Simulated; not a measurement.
# C2H5AlGe: single points with varied inputs

Aim: run C2H5AlGe under a spread of inputs, and see what each costs and gives.

The runs use an electronic-structure code, Gaussian basis; the settings change from run to run.

**1. The relaxed structure**

The geometry comes from an earlier relaxation with PBE0-D4 in a triple-zeta def2 set; it is a stationary point, not always the lowest conformer.

SMILES `[GeH3][Al]1[CH]=[CH]1`, 9 atoms, charge 0, spin multiplicity 1.

Atoms are counted from 1 here; the program's logs count them from 0.

Bond lengths: Ge1–Al2 2.455 Å, Ge1–H5 1.537 Å, Ge1–H6 1.538 Å, Ge1–H7 1.537 Å, Al2–C3 1.859 Å, Al2–C4 1.859 Å, C3–C4 1.363 Å, C3–H8 1.089 Å, C4–H9 1.089 Å. Angles: Al2–Ge1–H5 111.3°, Al2–Ge1–H6 109.7°, Al2–Ge1–H7 111.4°, H5–Ge1–H6 108.0°, H5–Ge1–H7 108.3°, H6–Ge1–H7 108.0°, Ge1–Al2–C3 158.5°, Ge1–Al2–C4 158.5°, C3–Al2–C4 43.0°, Al2–C3–C4 68.5°, Al2–C3–H8 163.3°, C4–C3–H8 128.2°, Al2–C4–C3 68.5°, Al2–C4–H9 163.3°, C3–C4–H9 128.2°.

Geometry (Å):

```
Ge   -0.39255    1.58666   -1.37596
Al    0.06484   -0.24950    0.18817
C    -0.26459   -1.53883    1.48644
C     1.04797   -1.52331    1.11958
H     0.55175    1.53610   -2.58798
H    -0.18430    2.93564   -0.66617
H    -1.84084    1.53743   -1.88902
H    -0.75155   -2.18067    2.21857
H     1.85787   -2.14983    1.48926
```

**2. PBE-QIDH/cc-pVTZ**

Set apart from the defaults: atoms shaken by 0.03 Å.

in.yaml reads:

```yaml
crystal:
  periodic: [false, false, false]
  atoms:
    - {symbol: Ge, position_ang: [-0.369035, 1.588262, -1.384049]}
    - {symbol: Al, position_ang: [0.031435, -0.244291, 0.186291]}
    - {symbol: C, position_ang: [-0.285613, -1.547866, 1.394714]}
    - {symbol: C, position_ang: [1.044264, -1.532712, 1.121437]}
    - {symbol: H, position_ang: [0.518993, 1.550401, -2.588814]}
    - {symbol: H, position_ang: [-0.187993, 2.940034, -0.693413]}
    - {symbol: H, position_ang: [-1.841171, 1.531374, -1.890863]}
    - {symbol: H, position_ang: [-0.793121, -2.205657, 2.151827]}
    - {symbol: H, position_ang: [1.884232, -2.166960, 1.420902]}
basis:
  gaussian: {orbitals: cc-pVTZ}
hamiltonian: {xc: {name: PBE-QIDH}}
```

Started as:

```sh
$ dft run in.yaml --threads 2 --pin off --events-out ev --progress --plain --max-ram 4352MiB
```

The program printed:

```text
Functional definition: PBE-QIDH
  name "PBE-QIDH"
  cite "Brémond, Sancho-García, Pérez-Jiménez & Adamo, J. Chem. Phys. 141, 031101 (2014) doi:10.1063/1.4890314"
  cite "Perdew, Burke & Ernzerhof, Phys. Rev. Lett. 77, 3865 (1996) doi:10.1103/PhysRevLett.77.3865"
  parameter a = 3^(-1/3)
  parameter c = 1/3
  exchange = (1 - a)*pbe_x + a*exact_x
  correlation = (1 - c)*pbe_c + c*(mp2_os + mp2_ss)
1226 factors; integrals over basis functions are off by at most 8.7e-4 eV
mean field evaluation 1: about -65234.3936 eV, gradient 4.1e1 eV
mean field evaluation 2: about -65234.5388 eV, gradient 4.1e1 eV
mean field evaluation 4: about -65239.0517 eV, gradient 3.3e0 eV
mean field evaluation 8: about -65239.1015 eV, gradient 2.8e-1 eV
mean field evaluation 16: about -65239.1018 eV, gradient 1.4e-4 eV
mean field -65239.10179079 eV, -2397.4927701600 hartree, gradient 5.0e-6 eV, S^2 0.000000; 0 other end points of the search recorded, 0 dependent functions left out
16 core orbitals not correlated: weight in the atoms' cores, before any rotation towards them, 1.000 or more for the frozen orbitals, at most 0.000 for the correlated occupied ones
reference -65239.10180538 eV, -2397.4927706964 hartree; 15, 15 occupied and 176, 176 virtual orbitals, 1226 factors
second order -18.31433933 eV of doubles, -0.00000000 eV of singles
Total energy: -65245.20658516 eV, -2397.7171172153 hartree
```

Wall time 9 s (2 threads of Arm Neoverse V1, shared host).

**3. RPBE/def2-mTZVPP**

Set apart from the defaults: atoms shaken by 0.03 Å, D3(BJ) with three-body dispersion.

in.yaml reads:

```yaml
crystal:
  periodic: [false, false, false]
  atoms:
    - {symbol: Ge, position_ang: [-0.377458, 1.550930, -1.393251]}
    - {symbol: Al, position_ang: [0.047978, -0.240273, 0.148404]}
    - {symbol: C, position_ang: [-0.293774, -1.478899, 1.528872]}
    - {symbol: C, position_ang: [1.095697, -1.536228, 1.106560]}
    - {symbol: H, position_ang: [0.504703, 1.538752, -2.579264]}
    - {symbol: H, position_ang: [-0.232539, 2.920275, -0.674195]}
    - {symbol: H, position_ang: [-1.874007, 1.534350, -1.883579]}
    - {symbol: H, position_ang: [-0.723675, -2.154686, 2.219326]}
    - {symbol: H, position_ang: [1.870529, -2.189371, 1.462789]}
basis:
  gaussian: {orbitals: def2-mTZVPP}
hamiltonian: {xc: {name: RPBE}, dispersion: d3bjatm}
output: {forces: true}
```

The command is unchanged.

The program printed, shortened:

```text
Functional definition: RPBE
  name "RPBE"
  cite "Hammer, Hansen & Nørskov, Phys. Rev. B 59, 7413 (1999) doi:10.1103/PhysRevB.59.7413"
  cite "Perdew, Burke & Ernzerhof, Phys. Rev. Lett. 77, 3865 (1996) doi:10.1103/PhysRevLett.77.3865"
[...]
1232 factors; their error is unknown
[...]
mean field -65265.88638426 eV, -2398.4770858147 hartree, gradient 2.5e-5 eV, S^2 0.000000; 0 other end points of the search recorded, 0 dependent functions left out
[...]
reference -65265.88642715 eV, -2398.4770873910 hartree; 31, 31 occupied and 90, 90 virtual orbitals, 1232 factors
Total energy: -65267.15845930 eV, -2398.5238337104 hartree
Atom 0 at    -0.377458     1.550930    -1.393251 Å, force    -1.349353     0.520872     0.599831 eV/Å
Atom 1 at     0.047978    -0.240273     0.148404 Å, force     0.521805    -0.721672     0.690024 eV/Å
Atom 2 at    -0.293774    -1.478899     1.528872 Å, force     3.058778     0.335905    -1.672761 eV/Å
Atom 3 at     1.095697    -1.536228     1.106560 Å, force    -3.200939     1.172116     0.044649 eV/Å
Atom 4 at     0.504703     1.538752    -2.579264 Å, force     0.761793    -0.015203    -0.996606 eV/Å
Atom 5 at    -0.232539     2.920275    -0.674195 Å, force     0.098934    -0.072580     0.001653 eV/Å
Atom 6 at    -1.874007     1.534350    -1.883579 Å, force     0.366564    -0.077295     0.072121 eV/Å
Atom 7 at    -0.723675    -2.154686     2.219326 Å, force    -0.721920    -0.680776     1.010135 eV/Å
Atom 8 at     1.870529    -2.189371     1.462789 Å, force     0.464338    -0.461368     0.250954 eV/Å
Dipole moment:    -0.022285     0.088560    -0.149381 e Å
```

Wall time 2.1 s (2 threads of Arm Neoverse V1, shared host).

Largest force 3.502 eV/Å, dipole 0.84 D.

**4. wB97M-V/def2-SVP**

Options: charge +1, multiplicity 2.

in.yaml reads:

```yaml
crystal:
  periodic: [false, false, false]
  atoms:
    - {symbol: Ge, position_ang: [-0.392553, 1.586664, -1.375958]}
    - {symbol: Al, position_ang: [0.064839, -0.249500, 0.188170]}
    - {symbol: C, position_ang: [-0.264589, -1.538828, 1.486436]}
    - {symbol: C, position_ang: [1.047966, -1.523310, 1.119583]}
    - {symbol: H, position_ang: [0.551751, 1.536101, -2.587975]}
    - {symbol: H, position_ang: [-0.184299, 2.935641, -0.666169]}
    - {symbol: H, position_ang: [-1.840836, 1.537427, -1.889015]}
    - {symbol: H, position_ang: [-0.751551, -2.180668, 2.218572]}
    - {symbol: H, position_ang: [1.857873, -2.149826, 1.489257]}
basis:
  gaussian: {orbitals: def2-SVP}
total_charge: 1
magnetization: {spin_polarized: true, initial_magnetization: 1}
hamiltonian: {xc: {name: wB97M-V}}
output: {forces: true}
```

The command is unchanged.

The program printed:

```text
Functional definition: wB97M-V
  name "wB97M-V"
  cite "Mardirossian & Head-Gordon, J. Chem. Phys. 144, 214110 (2016) doi:10.1063/1.4952647"
  cite "Becke, J. Chem. Phys. 107, 8554 (1997) doi:10.1063/1.475007"
  cite "Vydrov & Van Voorhis, J. Chem. Phys. 133, 244103 (2010) doi:10.1063/1.3521275"
  # Of w^i u^j: cxij and so on, Table III.
  parameter omega = 0.3/bohr
  parameter cx = 0.15
  parameter cx01 = 1.007
  parameter cx10 = 0.259
  parameter css00 = 0.443
  parameter css04 = -1.437
  parameter css10 = -4.535
  parameter css20 = -3.390
  parameter css43 = 4.278
  parameter cos00 = 1.000
  parameter cos10 = 1.358
  parameter cos20 = 2.924
  parameter cos21 = -8.812
  parameter cos60 = -1.390
  parameter cos61 = 9.142
  parameter b = 6.0
  parameter c = 0.01
  gx(w, u) = 1 - cx + cx01*u + cx10*w
  gss(w, u) = css00 + css04*u^4 + css10*w + css20*w^2 + css43*w^4*u^3
  gos(w, u) = cos00 + cos10*w + (cos20 + cos21*u)*w^2 + (cos60 + cos61*u)*w^6
  exchange = spin_sum(e_x_unif_sr(omega)*gx(b97_w, b97_u_x)) + cx*exact_x_sr(omega) + exact_x_lr(omega)
  correlation = spin_sum(e_c_pw_mod_same_spin*gss(b97_w, b97_u_same))
      + integral(e_c_pw_mod_opposite_spin*gos(b97_w_opposite, b97_u_opposite)) + vv10(b, c)
1022 factors; integrals over basis functions are off by at most 1.5e-3 eV
304 factors; integrals over basis functions are off by at most 7.6e-6 eV
mean field evaluation 1: about -65232.8770 eV, gradient 4.0e1 eV
mean field evaluation 2: about -65217.0909 eV, gradient 6.4e1 eV
mean field evaluation 4: about -65242.7988 eV, gradient 1.7e0 eV
mean field evaluation 8: about -65242.9295 eV, gradient 3.4e-1 eV
mean field evaluation 16: about -65242.9364 eV, gradient 1.0e-2 eV
mean field evaluation 32: about -65244.1200 eV, gradient 1.8e0 eV
mean field -65244.35808786 eV, -2397.6859355146 hartree, gradient 9.0e-6 eV, S^2 0.752888; 4 other end points of the search recorded, 0 dependent functions left out
the calculation of the forces begins
reference -65244.35813511 eV, -2397.6859372511 hartree; 31, 30 occupied and 72, 73 virtual orbitals, 1022 factors
Total energy: -65244.35813511 eV, -2397.6859372511 hartree
Atom 0 at    -0.392553     1.586664    -1.375958 Å, force    -0.145556     0.664223    -0.502315 eV/Å
Atom 1 at     0.064839    -0.249500     0.188170 Å, force    -0.765387     2.982470    -2.609586 eV/Å
Atom 2 at    -0.264589    -1.538828     1.486436 Å, force     4.838087    -1.471298     0.080727 eV/Å
Atom 3 at     1.047966    -1.523310     1.119583 Å, force    -4.061589    -1.577436     2.569005 eV/Å
Atom 4 at     0.551751     1.536101    -2.587975 Å, force     0.020897    -0.247102     0.249236 eV/Å
Atom 5 at    -0.184299     2.935641    -0.666169 Å, force     0.044463    -0.289592     0.153007 eV/Å
Atom 6 at    -1.840836     1.537427    -1.889015 Å, force     0.116322    -0.247850     0.221961 eV/Å
Atom 7 at    -0.751551    -2.180668     2.218572 Å, force    -0.957218     0.082062     0.180100 eV/Å
Atom 8 at     1.857873    -2.149826     1.489257 Å, force     0.909980     0.104523    -0.342134 eV/Å
Dipole moment:     0.247670    -0.996939     0.846862 e Å
```

Wall time 27 s (2 threads of Arm Neoverse V1, shared host); peak memory 0.52 GiB.

Largest force 5.058 eV/Å, ⟨S²⟩ 0.753.

**5. B3LYP5/def2-TZVPD**

Options: atoms shaken by 0.03 Å, a point charge of -1.00 e beside it, the search for lower states set to off.

in.yaml reads:

```yaml
crystal:
  periodic: [false, false, false]
  atoms:
    - {symbol: Ge, position_ang: [-0.419097, 1.585871, -1.348769]}
    - {symbol: Al, position_ang: [0.097569, -0.193847, 0.237449]}
    - {symbol: C, position_ang: [-0.290696, -1.492275, 1.487226]}
    - {symbol: C, position_ang: [1.067515, -1.578181, 1.072838]}
    - {symbol: H, position_ang: [0.576557, 1.523210, -2.558619]}
    - {symbol: H, position_ang: [-0.238047, 2.929281, -0.716295]}
    - {symbol: H, position_ang: [-1.868109, 1.538209, -1.917837]}
    - {symbol: H, position_ang: [-0.693472, -2.212333, 2.256195]}
    - {symbol: H, position_ang: [1.844448, -2.105388, 1.521262]}
basis:
  gaussian: {orbitals: def2-TZVPD, point_charges: [{charge: -1.00, position_ang: [5.185, -0.232, 0.708]}]}
hamiltonian: {xc: {name: B3LYP5}}
scf: {lower_state_search: off}
output: {forces: true}
```

Launched as before.

The program printed, shortened:

```text
Functional definition: B3LYP5
  name "B3LYP5"
  cite "Stephens, Devlin, Chabalowski & Frisch, J. Phys. Chem. 98, 11623 (1994) doi:10.1021/j100096a001"
  cite "Becke, Phys. Rev. A 38, 3098 (1988) doi:10.1103/PhysRevA.38.3098"
  cite "Lee, Yang & Parr, Phys. Rev. B 37, 785 (1988) doi:10.1103/PhysRevB.37.785"
  cite "Vosko, Wilk & Nusair, Can. J. Phys. 58, 1200 (1980) doi:10.1139/p80-159"
[...]
1297 factors; their error is unknown
[...]
mean field -65264.83108598 eV, -2398.4383043182 hartree, gradient 6.4e-6 eV, S^2 0.000000; 0 other end points of the search recorded, 0 dependent functions left out
[...]
reference -65264.83138184 eV, -2398.4383151909 hartree; 31, 31 occupied and 185, 185 virtual orbitals, 1297 factors
Total energy: -65264.83138184 eV, -2398.4383151909 hartree
Atom 0 at    -0.419097     1.585871    -1.348769 Å, force     0.088564    -0.562499    -0.801356 eV/Å
Atom 1 at     0.097569    -0.193847     0.237449 Å, force     0.626166    -0.530076    -0.004388 eV/Å
Atom 2 at    -0.290696    -1.492275     1.487226 Å, force     1.522149    -1.788521     0.512413 eV/Å
Atom 3 at     1.067515    -1.578181     1.072838 Å, force    -3.461503     2.216368    -0.168119 eV/Å
Atom 4 at     0.576557     1.523210    -2.558619 Å, force    -0.326142     0.020564     0.263575 eV/Å
Atom 5 at    -0.238047     2.929281    -0.716295 Å, force     0.053086     0.800144     0.341450 eV/Å
Atom 6 at    -1.868109     1.538209    -1.917837 Å, force     0.175834    -0.015584     0.062515 eV/Å
Atom 7 at    -0.693472    -2.212333     2.256195 Å, force     0.084320     0.964324    -0.610315 eV/Å
Atom 8 at     1.844448    -2.105388     1.521262 Å, force     1.286304    -1.117341     0.397814 eV/Å
Dipole moment:     0.364409     0.128496     0.004689 e Å
Checks for a lower state left out: stability, starts, cluster_reference, orbital_swaps, neighbouring_geometries, increment
```

It took 6 s on 2 threads of Arm Neoverse V1, shared host; peak memory 0.56 GiB.

Largest force 4.114 eV/Å, dipole 1.86 D.

(Continued in part 2 of 2.)
